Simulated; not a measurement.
# Al5Co3Ru2: further runs on a relaxed guess, part 3 of 4

This session takes a relaxed cell of Al5Co3Ru2 and sets out to compute bands, density of states and charges, tighten the relaxation, compute its phonons and repeat the electronic structure at other levels of theory.

DFT PBE, scalar-relativistic, plane waves, PAW.

## (6) Variant: mp_grid.grid [4, 4, 1], occupations.method methfessel_paxton, occupations.width 0.3

Input file input.yaml:

```yaml
crystal:
  lattice:
    - [2.9299447889, 0.0, 0.0]
    - [0.0, 2.9299447889, 0.0]
    - [0.0, 0.0, 14.5376540214]
  atoms:
    - { symbol: Al, position: [0.0, 0.0, 0.5975113177] }
    - { symbol: Al, position: [0.0, 0.0, 0.8057560343] }
    - { symbol: Al, position: [0.0, 0.0, 0.0] }
    - { symbol: Al, position: [0.0, 0.0, 0.1942439657] }
    - { symbol: Al, position: [0.0, 0.0, 0.4024886823] }
    - { symbol: Co, position: [0.5, 0.5, 0.9044762327] }
    - { symbol: Co, position: [0.5, 0.5, 0.0955237673] }
    - { symbol: Co, position: [0.5, 0.5, 0.5] }
    - { symbol: Ru, position: [0.5, 0.5, 0.7018807638] }
    - { symbol: Ru, position: [0.5, 0.5, 0.2981192362] }
basis:
  ecutwfc: 420
kpoints:
  mp_grid: { grid: [4, 4, 1] }
hamiltonian:
  xc: pbe
scf:
  occupations: { method: methfessel_paxton, width: 0.3 }
output:
  forces: true
  eigenvalues: true
  stress: true
```

Command:

```bash
dft run input.yaml --threads 4 --pin off --max-ram 8192MiB --backend cpu --events-out ev --progress --plain --runs-dir out
```

Output:

```text
Warning: RAYON_NUM_THREADS=4 ignored (pool sized by the plan → 4); use --threads N
Engine: dft, x86_64-unknown-linux-gnu
Pseudopotentials: kind: paw
Pseudopotential: Al, paw, valence charge 3, recommended cutoff 420 eV (normal), Al.paw
Pseudopotential: Co, paw, valence charge 17, recommended cutoff 420 eV (normal), Co.paw
Pseudopotential: Ru, paw, valence charge 16, recommended cutoff 420 eV (normal), Ru.paw
Functional definition: PBE
  parameter kappa = 0.804
  parameter beta = 0.06672455060314922
  exchange = pbe_x(kappa = kappa, mu = beta*pi^2/3)
  correlation = pbe_c(beta = beta)
Crystal: 10 atoms, lattice volume = 124.800 Å³
Basis set: ecut = 420 eV, 2405 PW (Γ), exchange–correlation on 40×40×200 points (8 copies of the dense FFT grid, shifted against one another)
Bands: 59, of which v1, the nominal top of the filled ones, is band 49 counted from 1 (48 counted from 0)
Symmetry: 16 space group operations
Space group: P4/mmm (ITA 123), of the structure as read, at distance tolerance 5.0e-5 Å
k-points: 6 of 16
Non-local potential: Al, projectors of the file, l = 0: 2, l = 1: 2, l = 2: 1
Non-local potential: Co, projectors of the file, l = 0: 3, l = 1: 2, l = 2: 3, l = 3: 1
Non-local potential: Ru, projectors of the file, l = 0: 3, l = 1: 2, l = 2: 2, l = 3: 1
PAW form: soft (Blöchl's): semilocal exchange-correlation on the pseudo side does not see the compensation charge
PAW one-centre angular grid: Al, 110 points (default); XC on 64 Gauss nodes
PAW one-centre angular grid: Co, 590 points (default); XC on 64 Gauss nodes
PAW one-centre angular grid: Ru, 590 points (default); XC on 64 Gauss nodes
Initial density: superposition of atomic densities (neutral atoms: chi_scale 0, normalization atom), corrected by the library's trained network
Initial wavefunctions: pseudopotential atomic-orbital guess
Functional: x = pbe(κ = 0.804, μ = 0.2195149727645171), c = pbe(β = 0.06672455060314922)
SCF iter   1: F=—  HF=-29829.525499 eV  |F-HF|=—  |Δ(HF+E_count)|=         —  Δρ=1.20e-2  dr2=1.04e-1  ethr=1.77e-3  ⟨swp⟩=6.7  Hψ=1288  notcnv=0
preconditioner: auto → Kerker (q_TF=auto, 2.621 Å⁻¹)  [metal: Δε(μ)=0.132 eV  Ē_g=5.658 eV  σ=0.300 eV  W_gap=0.35  n_scr=40 (ndim 8)  ℏωp=25.3 eV  f_vac=0.000  D(μ)=4.40/eV (n_scr^D=38)]
SCF iter   2: F=—  HF=-29829.509307 eV  |F-HF|=—  |Δ(HF+E_count)|=   1.62e-2  S|Δr|=    0.00e0  Δρ=4.39e-3  dr2=2.23e-2  ethr=1.06e-4  ⟨swp⟩=1.0  Hψ=408  notcnv=0
SCF iter   3: F=—  HF=-29829.504550 eV  |F-HF|=—  |Δ(HF+E_count)|=   4.76e-3  S|Δr|=    0.00e0  Δρ=1.49e-3  dr2=7.42e-3  ethr=2.27e-5  ⟨swp⟩=2.2  Hψ=529  notcnv=0
SCF iter   4: F=—  HF=-29829.503743 eV  |F-HF|=—  |Δ(HF+E_count)|=   8.07e-4  S|Δr|=    0.00e0  Δρ=6.49e-4  dr2=2.85e-3  ethr=7.57e-6  ⟨swp⟩=1.0  Hψ=341  notcnv=0
SCF iter   5: F=—  HF=-29829.503371 eV  |F-HF|=—  |Δ(HF+E_count)|=   3.73e-4  S|Δr|=    0.00e0  Δρ=4.37e-4  dr2=6.39e-4  ethr=2.91e-6  ⟨swp⟩=1.5  Hψ=393  notcnv=0
SCF iter   6: F=—  HF=-29829.503335 eV  |F-HF|=—  |Δ(HF+E_count)|=   3.51e-5  S|Δr|=    0.00e0  Δρ=1.92e-4  dr2=4.90e-5  ethr=6.52e-7  ⟨swp⟩=1.3  Hψ=351  notcnv=0
SCF iter   7: F=—  HF=-29829.503250 eV  |F-HF|=—  |Δ(HF+E_count)|=   8.53e-5  S|Δr|=    0.00e0  Δρ=6.01e-5  dr2=6.27e-6  ethr=5.00e-8  ⟨swp⟩=2.2  Hψ=476  notcnv=0
SCF iter   8: F=—  HF=-29829.503250 eV  |F-HF|=—  |Δ(HF+E_count)|=   3.37e-7  S|Δr|=    0.00e0  Δρ=1.07e-5  dr2=6.67e-7  ethr=6.40e-9  ⟨swp⟩=1.2  Hψ=383  notcnv=0
SCF iter   9: F=-29829.503250 eV  HF=-29829.503250 eV  |F-HF|=4.21e-8  |Δ(HF+E_count)|=   2.93e-8  S|Δr|=    0.00e0  Δρ=5.23e-6  dr2=3.87e-8  ethr=1.02e-10  ⟨swp⟩=8.8  Hψ=1568  notcnv=0
SCF 1 converged in 9 iterations: F = -29829.503250 eV  dr2 = 3.87e-8
SCF converged after 9 iterations
Stability not checked: this state was not tested for a lower state beside it, because cold or Methfessel-Paxton smearing, or corrected tetrahedra, fill the levels in a way that the test cannot read (fill_not_monotonic; see scf.lower_state_search)
Free energy (F): -29829.503250 eV
Harris-Foulkes:  -29829.503250 eV  (|F-HF|=4.21e-8)
Internal energy: -29829.534176 eV  (E = F + TS)
E sigma→0 (E₀):  -29829.510981 eV
Entropy (-TS):   0.030926 eV (3.093 meV/atom)
Fermi energy:    14.902920 eV
Step filling:    the computed levels leave a gap of 0.0909 eV = 0.3 smearing widths at the electron count; against every level under it full and every level over it empty, smearing changes F+E_penalty+E_count by +24.277 meV and its σ→0 estimate by +16.545 meV
--- Per-component energies (eV) ---
  E_band       = -1100.691160
  E_kinetic    = 2533.658006
  E_local      = -14842.044624  (includes V_loc(G=0)·N_el)
  E_nonlocal   = 2110.278387
  E_hartree    = 6146.708004
  E_xc         = -1065.561717
  E_vxc        = -1250.385449  (∫ρ·V_xc dr)
  E_paw        = -13814.262141  (= ΣΔE_a)
  E_vpaw       = -1945.594305  (= ΣTr[D̂ρ^β])
  E_aug_tail   = -0.000119  (compensation charges beyond the density's cutoff)
  E_ewald      = -10898.309972
  E_smearing   = 0.030926  (= −TS)
  E_closure    = 0.000000  (closes the sum)
  Σ components = -29829.503250   (vs F -29829.503250, Δ=0.00e0)
--- Forces (eV/Å), atoms counted from 1 ---
  atom   1  Al     0.00000000     0.00000000    -0.04871582
  atom   2  Al     0.00000000     0.00000000     0.10548405
  atom   3  Al    -0.00000000     0.00000000     0.00000000
  atom   4  Al     0.00000000     0.00000000    -0.10548405
  atom   5  Al     0.00000000     0.00000000     0.04871582
  atom   6  Co     0.00000000     0.00000000    -0.12796730
  atom   7  Co     0.00000000     0.00000000     0.12796730
  atom   8  Co     0.00000000     0.00000000     0.00000000
  atom   9  Ru     0.00000000     0.00000000    -0.02194090
  atom  10  Ru    -0.00000000     0.00000000     0.02194090
  max |Σ_I F_I| component: 3.47e-18 eV/Å
--- Stress (GPa, compression-positive) ---
       -2.263392       0.000000       0.000000
        0.000000      -2.263392       0.000000
        0.000000       0.000000       2.246782
  P = ⅓ Tr σ = -0.7600 GPa (-7.600 kbar)
--- Band table (eV; the first three rows and the last of 6) ---
  k-point 0: bands = ["-79.5722", "-79.5701", "-79.5608", "-56.9557", "-56.9557", "-42.9110", "-42.9110", "-42.9087", "-42.9087", "-42.8967", "-42.8967", "-42.8167", "-42.7970", "-42.7887", "-26.9743", "-26.9741", "-26.9246", "-26.9246", "-26.9246", "-26.9246", "4.4965", "5.1405", "5.4391", "7.3859", "7.4142", "10.0337", "10.1510", "11.3285", "11.3693", "11.5216", "11.9163", "12.3049", "12.3982", "12.6247", "12.7392", "13.4796", "13.4796", "13.4902", "13.4902", "14.0359", "14.0359", "14.1701", "14.1701", "14.2106", "14.2634", "14.2838", "14.5946", "14.5946", "15.2251", "15.2290", "15.8471", "16.0938", "17.5268", "18.6858", "20.6661", "20.6661", "21.0038", "21.6749", "21.6749"]
  k-point 1: bands = ["-79.5712", "-79.5691", "-79.5598", "-56.9454", "-56.9454", "-42.9263", "-42.9237", "-42.9119", "-42.9098", "-42.9074", "-42.8955", "-42.8152", "-42.7956", "-42.7875", "-27.0538", "-27.0538", "-26.9601", "-26.9600", "-26.9134", "-26.9134", "5.6207", "6.1866", "6.5552", "8.2120", "8.3187", "10.6238", "10.6324", "11.4719", "11.6001", "11.8425", "11.9567", "12.1899", "12.4672", "12.6548", "12.6919", "13.2235", "13.2402", "13.3758", "13.5336", "13.5959", "13.6345", "13.7577", "13.8222", "13.8686", "13.9323", "14.0973", "14.2252", "14.2366", "14.3617", "14.7006", "15.8974", "16.0551", "16.6432", "17.3656", "18.0426", "19.3571", "19.6128", "20.0909", "20.2021"]
  k-point 2: bands = ["-79.5702", "-79.5681", "-79.5588", "-56.9351", "-56.9351", "-42.9415", "-42.9386", "-42.9269", "-42.9086", "-42.9062", "-42.8943", "-42.8137", "-42.7942", "-42.7862", "-27.1808", "-27.1808", "-26.9459", "-26.9457", "-26.9021", "-26.9021", "8.3836", "8.6302", "8.7047", "8.8874", "9.4389", "9.5032", "9.5260", "9.6933", "11.2090", "11.3353", "12.3966", "12.4344", "12.6582", "12.7286", "13.0055", "13.1573", "13.1578", "13.2012", "13.2986", "13.3720", "13.4230", "13.4292", "13.5544", "13.5762", "13.5774", "13.7187", "13.7874", "14.1964", "14.5386", "14.8217", "15.0408", "15.0773", "15.1237", "16.7840", "16.9361", "18.8166", "19.2599", "19.3942", "19.8876"]
  k-point 5: bands = ["-79.5683", "-79.5661", "-79.5568", "-56.9149", "-56.9149", "-42.9385", "-42.9385", "-42.9358", "-42.9358", "-42.9240", "-42.9240", "-42.8110", "-42.7916", "-42.7837", "-27.1495", "-27.1495", "-27.1495", "-27.1495", "-26.9197", "-26.9195", "9.0000", "9.1302", "10.1880", "10.6479", "10.6479", "10.7204", "10.7204", "10.7381", "10.9750", "11.6357", "11.6357", "12.0247", "12.1356", "12.1356", "12.7350", "12.7350", "12.8351", "12.9959", "13.7214", "13.7214", "14.7678", "14.7939", "14.7968", "14.8348", "14.9257", "15.0230", "15.0230", "15.3247", "15.3247", "16.5825", "16.5828", "17.2363", "17.3910", "17.3910", "17.6113", "17.6113", "17.6818", "17.8788", "17.9326"]
```

Run time: 4.5 s. Hardware: 4 threads of Intel Xeon at 2.50GHz (Skylake/Cascade Lake), shared host; peak memory 0.51 GiB.

```tsv
run	ending	energy change	pressure (GPa)	gap (eV)	force (eV/Å)	cycles	time
step 5	converged	0	0.0	0.00	0.00	42	2.3 min
variant	converged	-13.3 meV/atom (σ→0)	-0.8	0.00	0.13	9	4.5 s
```

Changing the k-point mesh and smearing moves the energy by -13.3 meV/atom (σ→0 values), and the pressure goes from 0.0 to -0.8 GPa and the largest force goes from 0.00 to 0.13 eV/Å. More than one kind of setting changed, and this run alone doesn't tell their shares apart. These settings are too coarse to quote as the system's properties.

## (7) Linear response at Γ

Input file input.yaml:

```yaml
crystal:
  lattice:
    - [2.9299447889, 0.0, 0.0]
    - [0.0, 2.9299447889, 0.0]
    - [0.0, 0.0, 14.5376540214]
  atoms:
    - { symbol: Al, position: [0.0, 0.0, 0.5975113177] }
    - { symbol: Al, position: [0.0, 0.0, 0.8057560343] }
    - { symbol: Al, position: [0.0, 0.0, 0.0] }
    - { symbol: Al, position: [0.0, 0.0, 0.1942439657] }
    - { symbol: Al, position: [0.0, 0.0, 0.4024886823] }
    - { symbol: Co, position: [0.5, 0.5, 0.9044762327] }
    - { symbol: Co, position: [0.5, 0.5, 0.0955237673] }
    - { symbol: Co, position: [0.5, 0.5, 0.5] }
    - { symbol: Ru, position: [0.5, 0.5, 0.7018807638] }
    - { symbol: Ru, position: [0.5, 0.5, 0.2981192362] }
basis:
  ecutwfc: 420
kpoints:
  mp_grid: { grid: [12, 12, 4] }
hamiltonian:
  xc: pbe
scf:
  occupations: { method: fermi_dirac, width: 0.15 }
output:
  eigenvalues: true
phonons:
  method: dfpt
  eigenvectors: true
```

Command:

```bash
dft run input.yaml --threads 4 --pin off --max-ram 8192MiB --backend cpu --events-out ev --progress --plain --runs-dir out
```

Output:

```text
Warning: RAYON_NUM_THREADS=4 ignored (pool sized by the plan → 4); use --threads N
band count auto-derived: 60 (N_el = 98.0; filled up to band 49; 59 by the electrons, moments and atoms)
zone centre: on kpoints.mp_grid the ground state, and the responses unless they are solved on pairs of k-points, stand on 147 of the mesh's 576 k-points, reduced under 4 symmetry operations, with k and −k counted as one. Each operation leaves every solved displacement unchanged or reverses it
[... 10 set-up lines as earlier in the session ...]
Crystal: 10 atoms, lattice volume = 124.800 Å³
Basis set: ecut = 420 eV, 2405 PW (Γ), exchange–correlation on 40×40×200 points (8 copies of the dense FFT grid, shifted against one another)
Bands: 60, of which v1, the nominal top of the filled ones, is band 49 counted from 1 (48 counted from 0)
[... 1 set-up line as earlier in the session ...]
k-points: 147 of 576 (irreducible under 4 space group operations, time reversal used)
[... 10 set-up lines as earlier in the session ...]
SCF iter   1: F=—  HF=-29829.591330 eV  |F-HF|=—  |Δ(HF+E_count)|=         —  Δρ=8.71e-3  dr2=9.65e-2  ethr=1.77e-3  ⟨swp⟩=7.4  Hψ=34932  notcnv=0  defer=31
preconditioner: auto → Kerker (q_TF=auto, 2.621 Å⁻¹)  [metal: Δε(μ)=0.014 eV  Ē_g=5.931 eV  σ=0.150 eV  W_gap=0.02  n_scr=40 (ndim 8)  ℏωp=25.3 eV  f_vac=0.000  D(μ)=5.21/eV (n_scr^D=40)]
SCF iter   2: F=—  HF=-29829.587059 eV  |F-HF|=—  |Δ(HF+E_count)|=   4.27e-3  Δρ=4.05e-3  dr2=2.58e-2  ethr=9.84e-5  ⟨swp⟩=1.0  Hψ=10150  notcnv=0  defer=25
SCF iter   3: F=—  HF=-29829.585649 eV  |F-HF|=—  |Δ(HF+E_count)|=   1.41e-3  Δρ=7.47e-4  dr2=8.16e-4  ethr=2.63e-5  ⟨swp⟩=1.0  Hψ=8768  notcnv=0  defer=25
SCF iter   4: F=—  HF=-29829.585650 eV  |F-HF|=—  |Δ(HF+E_count)|=   1.43e-6  Δρ=1.67e-4  dr2=2.77e-4  ethr=8.33e-7  ⟨swp⟩=2.3  Hψ=12283  notcnv=0  defer=25
SCF iter   5: F=—  HF=-29829.585643 eV  |F-HF|=—  |Δ(HF+E_count)|=   7.32e-6  Δρ=1.34e-4  dr2=5.02e-5  ethr=2.82e-7  ⟨swp⟩=1.0  Hψ=8765  notcnv=0  defer=25
SCF iter   6: F=—  HF=-29829.585654 eV  |F-HF|=—  |Δ(HF+E_count)|=   1.09e-5  Δρ=2.92e-5  dr2=1.03e-5  ethr=5.12e-8  ⟨swp⟩=1.1  Hψ=8773  notcnv=0  defer=25
SCF iter   7: F=—  HF=-29829.585652 eV  |F-HF|=—  |Δ(HF+E_count)|=   1.78e-6  Δρ=3.12e-5  dr2=1.07e-6  ethr=1.05e-8  ⟨swp⟩=1.1  Hψ=8812  notcnv=0  defer=25
SCF iter   8: F=—  HF=-29829.585651 eV  |F-HF|=—  |Δ(HF+E_count)|=   8.78e-7  Δρ=6.17e-6  dr2=7.91e-8  ethr=1.09e-9  ⟨swp⟩=1.9  Hψ=10941  notcnv=0  defer=25
SCF iter   9: F=—  HF=-29829.585651 eV  |F-HF|=—  |Δ(HF+E_count)|=   7.16e-9  Δρ=3.53e-6  dr2=1.61e-8  ethr=8.07e-11  ⟨swp⟩=1.5  Hψ=8979  notcnv=0  defer=25
SCF iter  10: F=—  HF=-29829.585651 eV  |F-HF|=—  |Δ(HF+E_count)|=   1.62e-9  Δρ=5.44e-7  dr2=9.26e-10  ethr=1.64e-11  ⟨swp⟩=2.0  Hψ=10050  notcnv=0  defer=25
SCF iter  11: F=—  HF=-29829.585651 eV  |F-HF|=—  |Δ(HF+E_count)|=  5.82e-11  Δρ=3.19e-7  dr2=1.76e-10  ethr=1.00e-12  ⟨swp⟩=1.6  Hψ=9946  notcnv=0  defer=25
SCF iter  12: F=-29829.585651 eV  HF=-29829.585651 eV  |F-HF|=7.28e-12  |Δ(HF+E_count)|=    0.00e0  Δρ=7.46e-8  dr2=5.41e-12  ethr=1.00e-12  ⟨swp⟩=6.2  Hψ=41044  notcnv=0
the search or the solves at the SCF's close seem to have found levels that the self-consistency loop had missed (the run counts 1). By its estimate they hold under 1e-12 electrons; where the run keeps them, the occupations were computed again with them
SCF 1 converged in 12 iterations: F = -29829.585651 eV  dr2 = 5.41e-12
DFPT response loops at Γ: preconditioner auto → Kerker (q_TF=auto, 2.621 Å⁻¹) (partly filled bands, converged f_vac=0.000); β = 1.00, the filter's whole step (`scf.mixing.beta` (0.50) is not read by the response loops under this deck's `scf.mixing.preconditioner`; to damp them name `kerker` or `kerker_dos`, under which they read `scf.mixing.beta`, and type it under 1.00, their step now; both keys bind the ground state too); Broyden in place of MSR1
SCF converged after 12 iterations
Free energy (F): -29829.585651 eV
Harris-Foulkes:  -29829.585651 eV  (|F-HF|=7.28e-12)
Internal energy: -29829.170095 eV  (E = F + TS)
E sigma→0 (E₀):  -29829.377873 eV
Entropy (-TS):   -0.415556 eV (-41.556 meV/atom)
Fermi energy:    14.869982 eV
--- Per-component energies (eV) ---
  E_band       = -1102.756075
  E_kinetic    = 2533.578525
  E_local      = -14838.614464  (includes V_loc(G=0)·N_el)
  E_nonlocal   = 2109.628667
  E_hartree    = 6144.029060
  E_xc         = -1065.544103
  E_vxc        = -1250.363199  (∫ρ·V_xc dr)
  E_paw        = -13813.937689  (= ΣΔE_a)
  E_vpaw       = -1945.043619  (= ΣTr[D̂ρ^β])
  E_aug_tail   = -0.000119  (compensation charges beyond the density's cutoff)
  E_ewald      = -10898.309972
  E_smearing   = -0.415556  (= −TS)
  E_closure    = 0.000000  (closes the sum)
  Σ components = -29829.585651   (vs F -29829.585651, Δ=0.00e0)
--- Band table (eV; the first three rows and the last of 147) ---
  k-point 0: bands = ["-79.6285", "-79.6264", "-79.5850", "-56.9799", "-56.9799", "-42.9388", "-42.9388", "-42.9365", "-42.9365", "-42.9268", "-42.8988", "-42.8932", "-42.8932", "-42.8740", "-27.0543", "-27.0541", "-26.9172", "-26.9172", "-26.9172", "-26.9172", "4.4856", "5.1374", "5.4474", "7.3901", "7.4226", "10.0306", "10.1510", "11.3646", "11.4065", "11.4829", "11.8757", "12.2375", "12.3878", "12.6453", "12.7295", "13.4205", "13.4205", "13.4561", "13.4561", "13.9809", "13.9809", "14.1336", "14.1336", "14.1915", "14.2650", "14.2768", "14.5528", "14.5528", "15.2579", "15.2617", "15.7735", "16.0468", "17.5088", "18.6660", "20.6540", "20.6540", "21.0093", "21.6696", "21.6696", "22.0100"]
  k-point 1: bands = ["-79.6285", "-79.6264", "-79.5850", "-56.9799", "-56.9799", "-42.9389", "-42.9389", "-42.9365", "-42.9365", "-42.9268", "-42.8988", "-42.8932", "-42.8932", "-42.8740", "-27.0543", "-27.0541", "-26.9172", "-26.9172", "-26.9172", "-26.9172", "4.5234", "4.9480", "5.7259", "6.7915", "8.0736", "9.4585", "10.5795", "11.3667", "11.4041", "11.4600", "11.8965", "12.2111", "12.3918", "12.6338", "12.7373", "13.3689", "13.3689", "13.5478", "13.5478", "13.8598", "13.8598", "14.1915", "14.2483", "14.2483", "14.2648", "14.2769", "14.5188", "14.5188", "15.2579", "15.2618", "15.7705", "16.1142", "17.2072", "19.1145", "20.7081", "20.7222", "20.7222", "21.3580", "21.3580", "22.4126"]
  k-point 2: bands = ["-79.6285", "-79.6264", "-79.5850", "-56.9799", "-56.9799", "-42.9388", "-42.9388", "-42.9365", "-42.9365", "-42.9268", "-42.8988", "-42.8932", "-42.8932", "-42.8740", "-27.0543", "-27.0541", "-26.9172", "-26.9172", "-26.9172", "-26.9172", "4.5852", "4.8046", "6.0887", "6.3463", "8.7239", "8.8156", "10.7788", "11.3691", "11.4014", "11.4305", "11.9228", "12.1787", "12.3960", "12.6234", "12.7437", "13.3466", "13.3466", "13.6625", "13.6625", "13.7235", "13.7235", "14.1915", "14.2646", "14.2771", "14.3546", "14.3546", "14.4561", "14.4561", "15.2578", "15.2619", "15.7682", "16.2062", "16.9544", "19.7133", "20.1895", "20.8429", "20.8429", "21.1164", "21.1164", "22.7437"]
  k-point 146: bands = ["-79.6246", "-79.6224", "-79.5811", "-56.9393", "-56.9393", "-42.9663", "-42.9663", "-42.9637", "-42.9637", "-42.9212", "-42.9204", "-42.9204", "-42.8939", "-42.8687", "-27.1412", "-27.1412", "-27.1412", "-27.1412", "-27.0001", "-26.9999", "9.0728", "9.1533", "10.2291", "10.6206", "10.6206", "10.6565", "10.7196", "10.7196", "11.0280", "11.5453", "11.5453", "12.1627", "12.2046", "12.2926", "12.2926", "12.4962", "12.4962", "13.7711", "13.8610", "14.1314", "14.1314", "14.2509", "14.2509", "14.7552", "14.7814", "14.8152", "15.2589", "16.0849", "16.0849", "16.5684", "16.5684", "16.6087", "16.6090", "17.1714", "17.5707", "17.9558", "17.9629", "18.0135", "18.1571", "18.1571"]
--- Phonons (Γ-DFPT): 12 representative perturbations + reference, on 147 of 576 k-points (Σ response iterations 57) ---
  k mesh reduced under 4 symmetry operations, with k and −k counted as one. Each operation leaves every solved displacement unchanged or reverses it
  ASR residual: 1.699e-3 → 0.000e0 eV/Å²; symmetrization residual: 8.062e-6 eV/Å²
  ASR residual per site (eV/Å²): 1.30e-4 9.40e-5 1.30e-4 9.40e-5 1.30e-4 8.20e-4 8.20e-4 1.70e-3 8.89e-4 8.89e-4
  Γ frequencies (cm⁻¹): 0.00 0.00 0.00 88.00 88.00 101.98 101.98 130.14 151.36 163.87 163.87 172.80 172.80 219.13 230.93 283.35 283.35 285.69 285.69 301.10 301.10 303.29 303.29 310.69 310.69 314.15 321.48 344.74 367.09 382.50
  non-analytic LO–TO correction: not included (Born effective charges unavailable; polar crystals: no LO–TO splitting at Γ)
```

Run time: 15 min. Hardware: 4 threads of Intel Xeon at 2.50GHz (Skylake/Cascade Lake), shared host; peak memory 3.6 GiB.

The optical modes at Γ, the three translations left out (i: imaginary):

```tsv
cm⁻¹	meV	modes
88	10.9	2
102	12.6	2
130	16.1	1
151	18.8	1
164	20.3	2
173	21.4	2
219	27.2	1
231	28.6	1
283	35.1	2
286	35.4	2
301	37.3	2
303	37.6	2
311	38.5	2
314	38.9	1
321	39.9	1
345	42.7	1
367	45.5	1
382	47.4	1
```

Displacements in the lowest optical mode (88 cm⁻¹), eigenvector over the root of the mass, scaled so that the longest move is 1. It is one member of a degenerate level, so its direction within the level is arbitrary.

```tsv
atom	x	y	z
Al1	-0.02	-0.60	0.00
Al2	-0.03	-0.85	0.00
Al3	0.00	0.00	0.00
Al4	0.03	0.85	0.00
Al5	0.02	0.60	0.00
Co6	-0.02	-0.51	0.00
Co7	0.02	0.51	0.00
Co8	0.00	0.00	0.00
Ru9	-0.04	-1.00	0.00
Ru10	0.04	1.00	0.00
```

Displacements in the highest mode (382 cm⁻¹), eigenvector over the root of the mass, scaled so that the longest move is 1.

```tsv
atom	x	y	z
Al1	0.00	0.00	0.02
Al2	0.00	0.00	-0.60
Al3	0.00	0.00	1.00
Al4	0.00	0.00	-0.60
Al5	0.00	0.00	0.02
Co6	0.00	0.00	-0.08
Co7	0.00	0.00	-0.08
Co8	0.00	0.00	-0.01
Ru9	0.00	0.00	0.07
Ru10	0.00	0.00	0.07
```

(Continued in part 4 of 4.)
